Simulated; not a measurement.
# AlGaHO+ (triplet): correlated methods under varied settings

What do other methods and options give for AlGaHO+ (triplet) at this geometry, and how long do they take?

Computed with an electronic-structure code, Gaussian basis. Level: the settings change from run to run.

28 further runs of the same task are left out: 1 for a known fault of the program, 15 that didn't finish, 12 set aside as unsound or not needed. Runs told in other sessions of the task aren't counted.

## Step 1: The geometry

The geometry is a PBE0/def2-TZVP stationary point (not a proven minimum) of the parent state, kept for this charge and spin. No spin-orbit coupling is included. The filled d shell of Ga may be among the frozen orbitals whatever the setting's name suggests.

4 atoms, charge 1, spin multiplicity 3.

Atoms are counted from 1 here; the program's logs count them from 0.

Bond lengths: Ga1–Al2 2.517 Å, Al2–O3 1.752 Å, Al2–H4 1.586 Å. Angles: Ga1–Al2–O3 119.0°, Ga1–Al2–H4 123.6°, O3–Al2–H4 117.4°.

## Step 2: BCCD on ROHF/def2-SVP

The input, in.yaml:

```yaml
crystal:
  periodic: [false, false, false]
  atoms:
    - {symbol: Ga, position_ang: [0.000000, -0.063778, 1.117653]}
    - {symbol: Al, position_ang: [0.000000, 0.534774, -1.326746]}
    - {symbol: O, position_ang: [0.000000, -0.751594, -2.515678]}
    - {symbol: H, position_ang: [0.000000, 2.026705, -1.864334]}
basis:
  gaussian: {orbitals: def2-SVP}
total_charge: 1
magnetization: {spin_polarized: false, initial_magnetization: 2}
correlation: {method: bccd, electrons: outside_noble_gas}
```

Launch:

```
dft run in.yaml --threads 1 --pin off --events-out ev --progress --plain --max-ram 2393MiB
```

Log, shortened:

```text
Functional definition: HF
  name "HF"
  cite "Fock, Z. Phys. 61, 126 (1930) doi:10.1007/BF01340294"
  parent pbe
[...]
655 factors; integrals over basis functions are off by at most 1.2e-3 eV
[...]
mean field -60951.72808736 eV, -2239.9346926454 hartree, gradient 8.9e-7 eV, S^2 2.000000; 18 other end points of the search recorded, 0 dependent functions left out
[...]
determinant -60951.72808736 eV, -2239.9346926454 hartree, with singles and doubles -60958.72504503 eV, -2240.1918260970 hartree
determinant -60951.54545940 eV, -2239.9279811917 hartree, with singles and doubles -60958.51861848 eV, -2240.1842400612 hartree
determinant -60950.33569290 eV, -2239.8835230925 hartree, with singles and doubles -60957.45849532 eV, -2240.1452812537 hartree
determinant -60949.88988851 eV, -2239.8671400837 hartree, with singles and doubles -60957.05685827 eV, -2240.1305213643 hartree
determinant -60949.80618915 eV, -2239.8640641887 hartree, with singles and doubles -60956.96875015 eV, -2240.1272834505 hartree
determinant -60949.58055691 eV, -2239.8557723568 hartree, with singles and doubles -60956.74480531 eV, -2240.1190536296 hartree
determinant -60949.40096119 eV, -2239.8491723359 hartree, with singles and doubles -60956.52932030 eV, -2240.1111347016 hartree
determinant -60951.72808736 eV, -2239.9346926454 hartree, with singles and doubles -60958.72948044 eV, -2240.1919890954 hartree
determinant -60951.54545940 eV, -2239.9279811917 hartree, with singles and doubles -60958.52119487 eV, -2240.1843347419 hartree
20 core orbitals not correlated: weight in the atoms' cores, before any rotation towards them, 0.998 or more for the frozen orbitals, at most 0.001 for the correlated occupied ones
reference -60951.72808736 eV, -2239.9346926454 hartree; 7, 5 occupied and 42, 44 virtual orbitals, 655 factors
second order -5.94143112 eV of doubles, -0.13025549 eV of singles
cycle   1  -6.98587621 eV  change    1.6e-2 eV  update   1.4e-2
[...]
cycle  14  -6.98419751 eV  change   -4.2e-6 eV  update   8.7e-6
Total energy: -60958.71228487 eV, -2240.1913571698 hartree
```

Wall time 37 s (1 thread of Arm Neoverse V2, shared host).

From the report: correlation -6.9842 eV; largest double amplitude 0.04.

## Step 3: BCCD on UHF/cc-pVDZ

in.yaml, as its differences from that of step 2:

```diff
@@ -8,5 +8,5 @@
 basis:
-  gaussian: {orbitals: def2-SVP}
+  gaussian: {orbitals: cc-pVDZ}
 total_charge: 1
-magnetization: {spin_polarized: false, initial_magnetization: 2}
+magnetization: {spin_polarized: true, initial_magnetization: 2}
 correlation: {method: bccd, electrons: outside_noble_gas}
```

Same command.

Log, shortened:

```text
Functional definition: HF
  name "HF"
  cite "Fock, Z. Phys. 61, 126 (1930) doi:10.1007/BF01340294"
  parent pbe
[...]
675 factors; integrals over basis functions are off by at most 8.0e-4 eV
[...]
mean field -60961.78536167 eV, -2240.3042906592 hartree, gradient 2.8e-6 eV, S^2 2.031447; 18 other end points of the search recorded, 0 dependent functions left out
determinant -60961.78536167 eV, -2240.3042906592 hartree, with singles and doubles -60968.59202082 eV, -2240.5544307691 hartree
determinant -60961.58182496 eV, -2240.2968108231 hartree, with singles and doubles -60968.35544213 eV, -2240.5457366628 hartree
determinant -60959.93362370 eV, -2240.2362405440 hartree, with singles and doubles -60966.92058691 eV, -2240.4930067060 hartree
determinant -60959.80328944 eV, -2240.2314508480 hartree, with singles and doubles -60966.81434157 eV, -2240.4891022615 hartree
determinant -60959.66655953 eV, -2240.2264261166 hartree, with singles and doubles -60966.58078338 eV, -2240.4805191564 hartree
determinant -60959.43763540 eV, -2240.2180133102 hartree, with singles and doubles -60966.33080204 eV, -2240.4713325116 hartree
determinant -60961.78536167 eV, -2240.3042906592 hartree, with singles and doubles -60968.59721809 eV, -2240.5546217652 hartree
determinant -60961.58182496 eV, -2240.2968108231 hartree, with singles and doubles -60968.35859605 eV, -2240.5458525672 hartree
20 core orbitals not correlated, not the lowest: weight in the atoms' cores, before any rotation towards them, 0.969 or more for the frozen orbitals, at most 0.054 for the correlated occupied ones
reference -60961.78536167 eV, -2240.3042906592 hartree; 7, 5 occupied and 37, 39 virtual orbitals, 675 factors
second order -5.87081220 eV of doubles, -0.00000000 eV of singles
cycle   1  -6.78722725 eV  change    2.5e-2 eV  update   1.3e-2
[...]
cycle  13  -6.78747836 eV  change    8.7e-7 eV  update   1.0e-5
Total energy: -60968.57284003 eV, -2240.5537258882 hartree
```

Run time: 29 s. Hardware: 1 thread of Arm Neoverse V2, shared host.

From the report: ⟨S²⟩ of the determinant 2.031 (pure triplet: 2.00); correlation -6.7875 eV; largest double amplitude 0.04.

## Step 4: BCCD(T) on ROHF/cc-pVDZ

in.yaml, as its differences from that of step 3:

```diff
@@ -10,3 +10,3 @@
 total_charge: 1
-magnetization: {spin_polarized: true, initial_magnetization: 2}
-correlation: {method: bccd, electrons: outside_noble_gas}
+magnetization: {spin_polarized: false, initial_magnetization: 2}
+correlation: {method: bccd_t, electrons: outside_noble_gas, diis_vectors: 2}
```

Launched as before.

Log, shortened:

```text
Functional definition: HF
  name "HF"
  cite "Fock, Z. Phys. 61, 126 (1930) doi:10.1007/BF01340294"
  parent pbe
[...]
675 factors; integrals over basis functions are off by at most 8.0e-4 eV
[...]
mean field -60961.55244413 eV, -2240.2957310975 hartree, gradient 2.4e-6 eV, S^2 2.000000; 18 other end points of the search recorded, 0 dependent functions left out
[...]
determinant -60961.55244413 eV, -2240.2957310975 hartree, with singles and doubles -60968.57898409 eV, -2240.5539516782 hartree
determinant -60961.34786716 eV, -2240.2882130324 hartree, with singles and doubles -60968.34299973 eV, -2240.5452794129 hartree
determinant -60960.12890973 eV, -2240.2434171731 hartree, with singles and doubles -60967.27373503 eV, -2240.5059846598 hartree
determinant -60959.71842314 eV, -2240.2283320690 hartree, with singles and doubles -60966.92629973 eV, -2240.4932166481 hartree
[...]
determinant -60959.19130204 eV, -2240.2089607259 hartree, with singles and doubles -60966.34558970 eV, -2240.4718759480 hartree
determinant -60961.55244413 eV, -2240.2957310975 hartree, with singles and doubles -60968.58396785 eV, -2240.5541348282 hartree
determinant -60961.34786716 eV, -2240.2882130324 hartree, with singles and doubles -60968.34593756 eV, -2240.5453873763 hartree
20 core orbitals not correlated: weight in the atoms' cores, before any rotation towards them, 0.997 or more for the frozen orbitals, at most 0.004 for the correlated occupied ones
reference -60961.55244413 eV, -2240.2957310975 hartree; 7, 5 occupied and 37, 39 virtual orbitals, 675 factors
second order -5.95598623 eV of doubles, -0.13112970 eV of singles
cycle   1  -7.01402509 eV  change    1.7e-2 eV  update   1.4e-2
[...]
cycle  16  -7.01300401 eV  change    1.7e-7 eV  update   1.4e-5
perturbative correction -0.18008029 eV, -0.0066178285 hartree
Total energy: -60968.74552843 eV, -2240.5600720699 hartree
```

It took 36 s on 1 thread of Arm Neoverse V2, shared host.

From the report: correlation -7.1931 eV; largest double amplitude 0.04.

## Step 5: MP2 on ROHF/cc-pVDZ

in.yaml, as its differences from that of step 4:

```diff
@@ -11,2 +11,4 @@
 magnetization: {spin_polarized: false, initial_magnetization: 2}
-correlation: {method: bccd_t, electrons: outside_noble_gas, diis_vectors: 2}
+correlation: {method: mp2, electrons: outside_noble_gas}
+scf: {lower_state_search: light}
+output: {forces: true}
```

The command is unchanged.

Log, shortened:

```text
Functional definition: HF
  name "HF"
  cite "Fock, Z. Phys. 61, 126 (1930) doi:10.1007/BF01340294"
  parent pbe
[...]
675 factors; integrals over basis functions are off by at most 8.0e-4 eV
[...]
mean field -60961.55244413 eV, -2240.2957310975 hartree, gradient 2.4e-6 eV, S^2 2.000000; 14 other end points of the search recorded, 0 dependent functions left out
[...]
20 core orbitals not correlated: weight in the atoms' cores, before any rotation towards them, 0.997 or more for the frozen orbitals, at most 0.004 for the correlated occupied ones
reference -60961.55244413 eV, -2240.2957310975 hartree; 7, 5 occupied and 37, 39 virtual orbitals, 675 factors
second order -5.95598623 eV of doubles, -0.13112970 eV of singles
[...]
Total energy: -60967.63956007 eV, -2240.5194284821 hartree
Atom 0 at     0.000000    -0.063778     1.117653 Å, force    -0.000000    -0.468655     1.639648 eV/Å
Atom 1 at     0.000000     0.534774    -1.326746 Å, force     0.000000     1.275273    -1.904625 eV/Å
Atom 2 at     0.000000    -0.751594    -2.515678 Å, force    -0.000000    -0.662997    -0.110131 eV/Å
Atom 3 at     0.000000     2.026705    -1.864334 Å, force     0.000000    -0.143621     0.375108 eV/Å
Dipole moment:     0.000000     0.244625     0.779051 e Å
```

Run time: 17 s. Hardware: 1 thread of Arm Neoverse V2, shared host.

(Continued in part 2 of 2.)
